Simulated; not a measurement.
# H: optics and band edges

What do the bands imply for light and for carriers? Levels are solved on a fine mesh after the ground state. Runs: cell and atoms relaxed (PAW); reference run (PAW); unstrained (PAW); all lengths changed by -0.5 % (PAW); all lengths changed by +0.5 % (PAW); z strained by -0.5 %, x and y held (PAW); z strained by +0.5 %, x and y held (PAW); equal xy, yz and zx engineering shears of -0.5 % (PAW); equal xy, yz and zx engineering shears of +0.5 % (PAW); atom 1 moved by (0.010, 0.010, 0.010) Å (PAW); atom 1 moved by (-0.010, -0.010, -0.010) Å (PAW).

Program: an electronic-structure code. Level of theory: DFT LDA, frozen-core PAW, scalar-relativistic unless said. These are calculated values, not measurements.

## (1) The system as given

It takes space group I4/mmm (No. 139, tetragonal). Conventional cell: a = 3.383 Å, b = 3.383 Å, c = 4.117 Å, α = 90.00°, β = 90.00°, γ = 90.00°. H (site symmetry 4mm) has 1 H at 0.74 Å as nearest neighbours.

Structure file:

```xyz
2
Lattice="-1.6915 1.6915 2.0585 1.6915 -1.6915 2.0585 1.6915 1.6915 -2.0585" Properties=species:S:1:pos:R:3 pbc="T T T"
H     0.0000    0.0000    3.7459
H     0.0000    0.0000    0.3711
```

Cartesian axes are those of the input's lattice vectors. The structure goes back to a database entry.

## (2) Cell and atoms relaxed, PAW

input.yaml

```yaml
crystal:
  lattice:
    - [-1.69153447, 1.69153447, 2.05847399]
    - [1.69153447, -1.69153447, 2.05847399]
    - [1.69153447, 1.69153447, -2.05847399]
  atoms:
    - { symbol: H, position: [0.90986229, 0.90986229, 0.0] }
    - { symbol: H, position: [0.09013771, 0.09013771, 0.0] }
kpoints:
  mp_grid: { grid: [14, 14, 14] }
scf:
  occupations: { method: fermi_dirac, width: 0.1 }
hamiltonian:
  xc: lda
  pseudopotentials: { kind: paw }
relax:
  f_tol: 0.002
  max_steps: 80
  cell: {}
output:
  forces: true
  stress: true
```

Started as:

```
> dft run input.yaml --threads 1 --pin off --max-ram 3072MiB --backend cpu --events-out ev --progress --plain --runs-dir out
```

The log of the run (excerpt; [...] marks lines left out):

```text
[...]
Pseudopotentials: kind: paw
Pseudopotential: H, paw, valence charge 1, recommended cutoff 420 eV (normal), H.paw
Functional definition: SPW92
[...]
Crystal: 2 atoms, lattice volume = 23.560 Å³
Basis set: ecut = 420 eV, 467 PW (Γ)
Bands: 5, of which v1, the nominal top of the filled ones, is band 1 counted from 1 (0 counted from 0)
Symmetry: 16 space group operations
Space group: I4/mmm (ITA 139), of the structure as read, at distance tolerance 2.9e-5 Å
k-points: 244 of 2744
[...]
SCF iter   1: F=—  HF=-31.028325 eV  |F-HF|=—  |Δ(HF+E_count)|=         —  Δρ=8.03e-3  dr2=1.17e-2  ethr=1.77e-3  ⟨swp⟩=3.3  Hψ=10531  notcnv=0
[...]
relax step   7: F+E_penalty+E_count = -31.07105745 eV  Δ(F+E_penalty+E_count) = -9.149e-4 eV  max|allowed force component| = 1.717e-2 eV/Å  Δτ_max = 0.0177 Å  P = +0.094 GPa  Ω = 15.838 Å³  energy of the carried Pulay correction = +9.942e-3 eV  (4 SCF iters, dr2 threshold 2.00e-7 eV, accepted)
[...]
relax step   8: F+E_penalty+E_count = -31.07076353 eV  Δ(F+E_penalty+E_count) = +2.939e-4 eV  max|allowed force component| = 6.695e-3 eV/Å  Δτ_max = 0.0021 Å  P = +0.006 GPa  Ω = 16.058 Å³  energy of the carried Pulay correction = +9.606e-3 eV  (4 SCF iters, dr2 threshold 5.75e-8 eV, accepted)
[...]
SCF iter   1: F=—  HF=-31.070838 eV  |F-HF|=—  |Δ(HF+E_count)|=         —  Δρ=1.89e-4  dr2=4.09e-6  ethr=2.04e-7  ⟨swp⟩=1.6  Hψ=11928  notcnv=0
[...]
```

## (3) The output, continued: cell and atoms relaxed by PAW

Output, continued:

```text
SCF iter   2: F=—  HF=-31.070837 eV  |F-HF|=—  |Δ(HF+E_count)|=   4.21e-7  Δρ=8.62e-5  dr2=7.32e-7  ethr=2.04e-7  ⟨swp⟩=1.0  Hψ=1220  notcnv=0
SCF iter   3: F=-31.070837 eV  HF=-31.070837 eV  |F-HF|=1.89e-9  |Δ(HF+E_count)|=   2.97e-8  Δρ=9.84e-6  dr2=4.44e-9  ethr=3.35e-10  ⟨swp⟩=2.4  Hψ=3417  notcnv=0
SCF 9 converged in 3 iterations: F = -31.070837 eV  dr2 = 4.44e-9
relax step   9: F+E_penalty+E_count = -31.07083713 eV  Δ(F+E_penalty+E_count) = -7.359e-5 eV  max|allowed force component| = 2.177e-3 eV/Å  Δτ_max = 0.0004 Å  P = +0.006 GPa  Ω = 16.012 Å³  energy of the carried Pulay correction = +9.676e-3 eV  (3 SCF iters, dr2 threshold 6.70e-9 eV, accepted)
Crystal: 2 atoms, lattice volume = 16.013 Å³
iter 1 solved again at ethr=6.76e-9 eV; its pass at ethr=3.10e-3 eV (dr2=1.35e-7 eV) is discarded
SCF iter   1: F=—  HF=-31.070836 eV  |F-HF|=—  |Δ(HF+E_count)|=         —  Δρ=4.82e-5  dr2=1.41e-7  ethr=6.76e-9  ⟨swp⟩=2.0  Hψ=12076  notcnv=0
preconditioner: auto → none  [insulator: Δε(μ)=7.263 eV  Ē_g=18.351 eV  σ=0.100 eV  W_gap=1.00  n_scr=0 (ndim 8)  ℏωp=13.1 eV  f_vac=0.000  D(μ)=0.00/eV (n_scr^D=0)  ε∞_Penn≈1.5]
SCF iter   2: F=—  HF=-31.070836 eV  |F-HF|=—  |Δ(HF+E_count)|=   4.92e-9  Δρ=2.28e-5  dr2=2.96e-8  ethr=6.76e-9  ⟨swp⟩=1.0  Hψ=1220  notcnv=0
SCF iter   3: F=-31.070836 eV  HF=-31.070836 eV  |F-HF|=4.22e-11  |Δ(HF+E_count)|=   5.54e-9  Δρ=1.13e-6  dr2=7.78e-11  ethr=1.48e-11  ⟨swp⟩=3.0  Hψ=3416  notcnv=0
SCF 10 converged in 3 iterations: F = -31.070836 eV  dr2 = 7.78e-11
relax step  10: F+E_penalty+E_count = -31.07083555 eV  Δ(F+E_penalty+E_count) = +1.574e-6 eV  max|allowed force component| = 6.274e-4 eV/Å  Δτ_max = 0.0002 Å  P = +0.002 GPa  Ω = 16.013 Å³  energy of the carried Pulay correction = +9.674e-3 eV  (3 SCF iters, dr2 threshold 2.96e-10 eV, accepted)
Initial wavefunctions: pseudopotential atomic-orbital guess (no wavefunctions were taken with the density)
iter 1 solved again at ethr=9.28e-7 eV; its pass at ethr=3.10e-3 eV (dr2=1.86e-5 eV) is discarded
SCF iter   1: F=—  HF=-31.067168 eV  |F-HF|=—  |Δ(HF+E_count)|=         —  Δρ=8.35e-4  dr2=9.66e-6  ethr=9.28e-7  ⟨swp⟩=2.0  Hψ=13797  notcnv=0
preconditioner: auto → none  [insulator: Δε(μ)=7.261 eV  Ē_g=18.351 eV  σ=0.100 eV  W_gap=1.00  n_scr=0 (ndim 8)  ℏωp=13.1 eV  f_vac=0.000  D(μ)=0.00/eV (n_scr^D=0)  ε∞_Penn≈1.5]
SCF iter   2: F=—  HF=-31.067186 eV  |F-HF|=—  |Δ(HF+E_count)|=   1.77e-5  Δρ=4.16e-4  dr2=2.29e-6  ethr=4.83e-7  ⟨swp⟩=1.0  Hψ=1220  notcnv=0
SCF iter   3: F=—  HF=-31.067192 eV  |F-HF|=—  |Δ(HF+E_count)|=   6.05e-6  Δρ=8.71e-6  dr2=1.26e-9  ethr=1.14e-7  ⟨swp⟩=1.0  Hψ=1220  notcnv=0
SCF iter   4: F=—  HF=-31.067192 eV  |F-HF|=—  |Δ(HF+E_count)|=   1.02e-9  Δρ=4.07e-7  dr2=6.64e-12  ethr=1.00e-12  ⟨swp⟩=5.0  Hψ=2676  notcnv=0
SCF iter   5: F=-31.067192 eV  HF=-31.067192 eV  |F-HF|=2.49e-14  |Δ(HF+E_count)|=  1.03e-12  Δρ=2.65e-8  dr2=2.77e-14  ethr=1.00e-12  ⟨swp⟩=3.0  Hψ=3407  notcnv=0
SCF 11 converged in 5 iterations: F = -31.067192 eV  dr2 = 2.77e-14
relax step  11: F+E_penalty+E_count = -31.06719165 eV  Δ(F+E_penalty+E_count) = +3.644e-3 eV  max|allowed force component| = 3.990e-3 eV/Å  Δτ_max = 0.0000 Å  P = -0.202 GPa  Ω = 16.013 Å³  stress off target by 2.25e-1 GPa  SCF on the basis re-selected at this cell (its energy is not comparable with the rows above)  (5 SCF iters)
basis re-selected at this cell: Δ(F+E_penalty+E_count) = +3.644e-3 eV, ΔP = -0.203 GPa vs the last step (what re-selecting the basis moved, of the pressure what is left beyond the Pulay correction that the steps carried, after the strain that the cell walked since its last selection, with what the two solves' SCF thresholds leave and, on support functions, any second-order correction that the steps lacked; it is no measure of the basis error at this ecutwfc). The dense FFT grid was sized anew with the basis: this SCF ran on 20×20×20 points, the steps before it on 24×24×24, so part of this shift can come from that change (see relax.cell in the input reference). This SCF's stress stands 2.25e-1 GPa from its target on what of the cell is left free (relax.cell.stress_tol is 5.00e-2 GPa) and its largest allowed force component is 3.99e-3 eV/Å (relax.f_tol is 2.00e-3 eV/Å): not within both, so this SCF does not close the relaxation
Crystal: 2 atoms, lattice volume = 15.391 Å³
Basis set: ecut = 420 eV, 315 PW (Γ)
iter 1 solved again at ethr=4.66e-5 eV; its pass at ethr=3.10e-3 eV (dr2=9.32e-4 eV) is discarded
SCF iter   1: F=—  HF=-31.068816 eV  |F-HF|=—  |Δ(HF+E_count)|=         —  Δρ=2.50e-3  dr2=9.32e-4  ethr=4.66e-5  ⟨swp⟩=1.0  Hψ=12247  notcnv=0
preconditioner: auto → none  [insulator: Δε(μ)=7.240 eV  Ē_g=18.651 eV  σ=0.100 eV  W_gap=1.00  n_scr=0 (ndim 8)  ℏωp=13.4 eV  f_vac=0.000  D(μ)=0.00/eV (n_scr^D=0)  ε∞_Penn≈1.5]
SCF iter   2: F=—  HF=-31.068596 eV  |F-HF|=—  |Δ(HF+E_count)|=   2.20e-4  Δρ=9.71e-4  dr2=1.42e-4  ethr=4.66e-5  ⟨swp⟩=1.0  Hψ=1220  notcnv=0
SCF iter   3: F=—  HF=-31.068576 eV  |F-HF|=—  |Δ(HF+E_count)|=   1.98e-5  Δρ=1.33e-4  dr2=7.62e-7  ethr=7.10e-6  ⟨swp⟩=1.9  Hψ=1430  notcnv=0
SCF iter   4: F=—  HF=-31.068577 eV  |F-HF|=—  |Δ(HF+E_count)|=   4.84e-7  Δρ=1.38e-5  dr2=1.54e-8  ethr=6.31e-9  ⟨swp⟩=3.4  Hψ=2292  notcnv=0
SCF iter   5: F=-31.068577 eV  HF=-31.068577 eV  |F-HF|=1.00e-11  |Δ(HF+E_count)|=   5.81e-9  Δρ=6.08e-7  dr2=2.80e-11  ethr=7.70e-10  ⟨swp⟩=1.6  Hψ=3176  notcnv=0
SCF 12 converged in 5 iterations: F = -31.068577 eV  dr2 = 2.80e-11
relax step  12: F+E_penalty+E_count = -31.06857659 eV  Δ(F+E_penalty+E_count) = -1.385e-3 eV  max|allowed force component| = 3.710e-3 eV/Å  Δτ_max = 0.0014 Å  P = +0.022 GPa  Ω = 15.391 Å³  energy of the carried Pulay correction = +9.844e-4 eV  (5 SCF iters, dr2 threshold 1.26e-7 eV, accepted)
Crystal: 2 atoms, lattice volume = 15.423 Å³
iter 1 solved again at ethr=4.63e-7 eV; its pass at ethr=3.10e-3 eV (dr2=9.25e-6 eV) is discarded
SCF iter   1: F=—  HF=-31.068533 eV  |F-HF|=—  |Δ(HF+E_count)|=         —  Δρ=4.08e-4  dr2=9.44e-6  ethr=4.63e-7  ⟨swp⟩=2.2  Hψ=12082  notcnv=0
preconditioner: auto → none  [insulator: Δε(μ)=7.174 eV  Ē_g=18.613 eV  σ=0.100 eV  W_gap=1.00  n_scr=0 (ndim 8)  ℏωp=13.4 eV  f_vac=0.000  D(μ)=0.00/eV (n_scr^D=0)  ε∞_Penn≈1.5]
SCF iter   2: F=—  HF=-31.068534 eV  |F-HF|=—  |Δ(HF+E_count)|=   1.47e-6  Δρ=2.02e-4  dr2=2.24e-6  ethr=4.63e-7  ⟨swp⟩=1.0  Hψ=1220  notcnv=0
SCF iter   3: F=—  HF=-31.068535 eV  |F-HF|=—  |Δ(HF+E_count)|=   6.15e-7  Δρ=4.01e-6  dr2=9.20e-10  ethr=1.12e-7  ⟨swp⟩=1.0  Hψ=1220  notcnv=0
SCF iter   4: F=—  HF=-31.068535 eV  |F-HF|=—  |Δ(HF+E_count)|=   2.02e-9  Δρ=2.35e-7  dr2=4.64e-12  ethr=4.30e-11  ⟨swp⟩=3.1  Hψ=2231  notcnv=0
SCF iter   5: F=-31.068535 eV  HF=-31.068535 eV  |F-HF|=4.62e-14  |Δ(HF+E_count)|=  6.27e-12  Δρ=2.42e-8  dr2=6.67e-14  ethr=1.00e-12  ⟨swp⟩=1.1  Hψ=2951  notcnv=0
SCF 13 converged in 5 iterations: F = -31.068535 eV  dr2 = 6.67e-14
relax step  13: F+E_penalty+E_count = -31.06853489 eV  Δ(F+E_penalty+E_count) = +4.170e-5 eV  max|allowed force component| = 3.071e-3 eV/Å  Δτ_max = 0.0020 Å  P = +0.010 GPa  Ω = 15.423 Å³  energy of the carried Pulay correction = +9.329e-4 eV  (5 SCF iters, dr2 threshold 8.60e-10 eV, accepted)
Crystal: 2 atoms, lattice volume = 15.429 Å³
iter 1 solved again at ethr=4.68e-8 eV; its pass at ethr=3.10e-3 eV (dr2=9.36e-7 eV) is discarded
SCF iter   1: F=—  HF=-31.068527 eV  |F-HF|=—  |Δ(HF+E_count)|=         —  Δρ=1.19e-4  dr2=9.68e-7  ethr=4.68e-8  ⟨swp⟩=2.0  Hψ=11914  notcnv=0
preconditioner: auto → none  [insulator: Δε(μ)=7.185 eV  Ē_g=18.610 eV  σ=0.100 eV  W_gap=1.00  n_scr=0 (ndim 8)  ℏωp=13.4 eV  f_vac=0.000  D(μ)=0.00/eV (n_scr^D=0)  ε∞_Penn≈1.5]
SCF iter   2: F=—  HF=-31.068527 eV  |F-HF|=—  |Δ(HF+E_count)|=   2.55e-9  Δρ=5.58e-5  dr2=1.96e-7  ethr=4.68e-8  ⟨swp⟩=1.0  Hψ=1220  notcnv=0
SCF iter   3: F=—  HF=-31.068527 eV  |F-HF|=—  |Δ(HF+E_count)|=   2.99e-8  Δρ=3.41e-6  dr2=6.49e-10  ethr=9.81e-9  ⟨swp⟩=1.0  Hψ=1220  notcnv=0
SCF iter   4: F=-31.068527 eV  HF=-31.068527 eV  |F-HF|=4.90e-13  |Δ(HF+E_count)|=  2.78e-10  Δρ=8.77e-8  dr2=6.49e-13  ethr=2.95e-11  ⟨swp⟩=3.0  Hψ=2204  notcnv=0
SCF 14 converged in 4 iterations: F = -31.068527 eV  dr2 = 6.49e-13
relax step  14: F+E_penalty+E_count = -31.06852685 eV  Δ(F+E_penalty+E_count) = +8.043e-6 eV  max|allowed force component| = 1.656e-5 eV/Å  Δτ_max = 0.0005 Å  P = -0.001 GPa  Ω = 15.429 Å³  energy of the carried Pulay correction = +9.237e-4 eV  (4 SCF iters, dr2 threshold 5.89e-10 eV, accepted)
iter 1 solved again at ethr=2.77e-7 eV; its pass at ethr=3.10e-3 eV (dr2=5.54e-6 eV) is discarded
SCF iter   1: F=—  HF=-31.067656 eV  |F-HF|=—  |Δ(HF+E_count)|=         —  Δρ=1.48e-4  dr2=3.24e-7  ethr=2.77e-7  ⟨swp⟩=2.4  Hψ=13745  notcnv=0
preconditioner: auto → none  [insulator: Δε(μ)=7.185 eV  Ē_g=18.611 eV  σ=0.100 eV  W_gap=1.00  n_scr=0 (ndim 8)  ℏωp=13.4 eV  f_vac=0.000  D(μ)=0.00/eV (n_scr^D=0)  ε∞_Penn≈1.5]
SCF iter   2: F=—  HF=-31.067657 eV  |F-HF|=—  |Δ(HF+E_count)|=   5.16e-7  Δρ=7.39e-5  dr2=7.68e-8  ethr=1.62e-8  ⟨swp⟩=1.0  Hψ=1220  notcnv=0
SCF iter   3: F=—  HF=-31.067657 eV  |F-HF|=—  |Δ(HF+E_count)|=   1.79e-7  Δρ=1.64e-6  dr2=5.10e-11  ethr=3.84e-9  ⟨swp⟩=1.0  Hψ=1220  notcnv=0
SCF iter   4: F=-31.067657 eV  HF=-31.067657 eV  |F-HF|=3.20e-14  |Δ(HF+E_count)|=  1.37e-12  Δρ=7.95e-8  dr2=2.54e-13  ethr=1.00e-12  ⟨swp⟩=4.0  Hψ=2445  notcnv=0
SCF 15 converged in 4 iterations: F = -31.067657 eV  dr2 = 2.54e-13
relax step  15: F+E_penalty+E_count = -31.06765688 eV  Δ(F+E_penalty+E_count) = +8.700e-4 eV  max|allowed force component| = 6.254e-4 eV/Å  Δτ_max = 0.0000 Å  P = -0.028 GPa  Ω = 15.429 Å³  stress off target by 3.42e-2 GPa  SCF on the basis re-selected at this cell (its energy is not comparable with the rows above)  (4 SCF iters)
basis re-selected at this cell: Δ(F+E_penalty+E_count) = +8.700e-4 eV, ΔP = -0.027 GPa vs the last step (what re-selecting the basis moved, of the pressure what is left beyond the Pulay correction that the steps carried, after the strain that the cell walked since its last selection, with what the two solves' SCF thresholds leave and, on support functions, any second-order correction that the steps lacked; it is no measure of the basis error at this ecutwfc). This SCF's stress stands 3.42e-2 GPa from its target on what of the cell is left free (relax.cell.stress_tol is 5.00e-2 GPa) and its largest allowed force component is 6.25e-4 eV/Å (relax.f_tol is 2.00e-3 eV/Å): within both
SCF converged after 4 iterations
Free energy (F): -31.067657 eV
Harris-Foulkes:  -31.067657 eV  (|F-HF|=3.20e-14)
Internal energy: -31.067657 eV  (E = F + TS)
E sigma→0 (E₀):  -31.067657 eV
Fermi energy:    -2.515430 eV
--- Per-component energies (eV) ---
  E_band       = -15.731983
  E_kinetic    = 25.875560
  E_local      = -35.776328  (includes V_loc(G=0)·N_el)
  E_nonlocal   = 3.146699
  E_hartree    = 7.141192
  E_xc         = -16.847683
  E_vxc        = -21.996805  (∫ρ·V_xc dr)
  E_paw        = -0.985903  (= ΣΔE_a)
  E_vpaw       = -1.261123  (= ΣTr[D̂ρ^β])
  E_aug_tail   = -0.002369  (compensation charges beyond the density's cutoff)
  E_ewald      = -13.618825
  E_smearing   = -0.000000  (= −TS)
  E_closure    = -0.000000  (closes the sum)
  Σ components = -31.067657   (vs F -31.067657, Δ=0.00e0)
--- Forces (eV/Å), atoms counted from 1 ---
  atom   1  H      0.00000000     0.00000000    -0.00062542
  atom   2  H      0.00000000     0.00000000     0.00062542
  max |Σ_I F_I| component: 1.19e-18 eV/Å
--- Stress (GPa, compression-positive) ---
       -0.034208      -0.000000       0.000000
       -0.000000      -0.034208       0.000000
        0.000000      -0.000000      -0.016031
  P = ⅓ Tr σ = -0.0281 GPa (-0.281 kbar)
--- Relaxed structure (13 steps of the walk, 13 accepted, 2 SCFs on fresh bases) ---
  F+E_penalty+E_count = -31.06765688 eV   max|allowed force component| = 6.254e-4 eV/Å   (the final SCF, on the basis selected at the relaxed cell)
  cell:  # Å, volume = 15.4287 Å³
    - [-1.4131301310222224, 1.4131301310222224, 1.9315494512917957]
    - [1.4131301310222224, -1.4131301310222224, 1.9315494512917957]
    - [1.4131301310222224, 1.4131301310222224, -1.9315494512917957]
  atoms:
    - { symbol: H, position: [0.9002049841931813, 0.9002049841931813, 1.020875522129789e-32] }
    - { symbol: H, position: [0.09979501580681874, 0.09979501580681874, -6.090914154803864e-34] }
```

Run time: 17 s. Hardware: 1 thread of Arm Neoverse V2, shared host; peak memory 0.3 GiB.

Relaxation path:

| step | energy from step 1 (eV/cell) | largest force component (eV/Å) | pressure (GPa) | volume (Å³) |
| --- | --- | --- | --- | --- |
| 1 | 0.0000 | 0.9612 | 0.93 | 23.56 |
| 2 | -0.0176 | 0.1009 | -0.51 | 22.70 |
| 3 | -0.0238 | 0.0818 | -0.81 | 21.57 |
| 4 | -0.0383 | 0.0296 | -0.52 | 18.63 |
| 5 | -0.0462 | 0.0627 | 0.18 | 16.07 |
| 6 | -0.0464 | 0.0443 | 0.13 | 16.08 |
| 7 | -0.0473 | 0.0172 | 0.09 | 15.84 |
| 8 | -0.0470 | 0.0067 | 0.01 | 16.06 |
| 9 | -0.0471 | 0.0022 | 0.01 | 16.01 |
| 10 | -0.0471 | 0.0006 | 0.00 | 16.01 |
| 11 | -0.0434 | 0.0040 | -0.20 | 16.01 |
| 12 | -0.0448 | 0.0037 | 0.02 | 15.39 |
| 13 | -0.0448 | 0.0031 | 0.01 | 15.42 |
| 14 | -0.0448 | 0.0000 | 0.00 | 15.43 |
| 15 | -0.0439 | 0.0006 | -0.03 | 15.43 |

Step 1 is the start. Steps 11, 15 repeat the geometry before on a plane-wave basis chosen anew for that cell, so the energy can jump there without any move; the table keeps such jumps.

| input's cell | before | after | change |
| --- | --- | --- | --- |
| a (Å) | 3.156 | 2.779 | -11.9 % |
| b (Å) | 3.156 | 2.779 | -11.9 % |
| c (Å) | 3.156 | 2.779 | -11.9 % |
| α (°) | 115.18 | 118.88 | +3.70° |
| β (°) | 115.18 | 118.88 | +3.70° |
| γ (°) | 98.58 | 91.95 | -6.63° |
| volume (Å³/atom) | 11.78 | 7.71 | -34.5 % |

The largest move, 0.04 Å, apart from the change of the cell, is shared by several atoms, H1 among them.

[end of part 1 of 3]
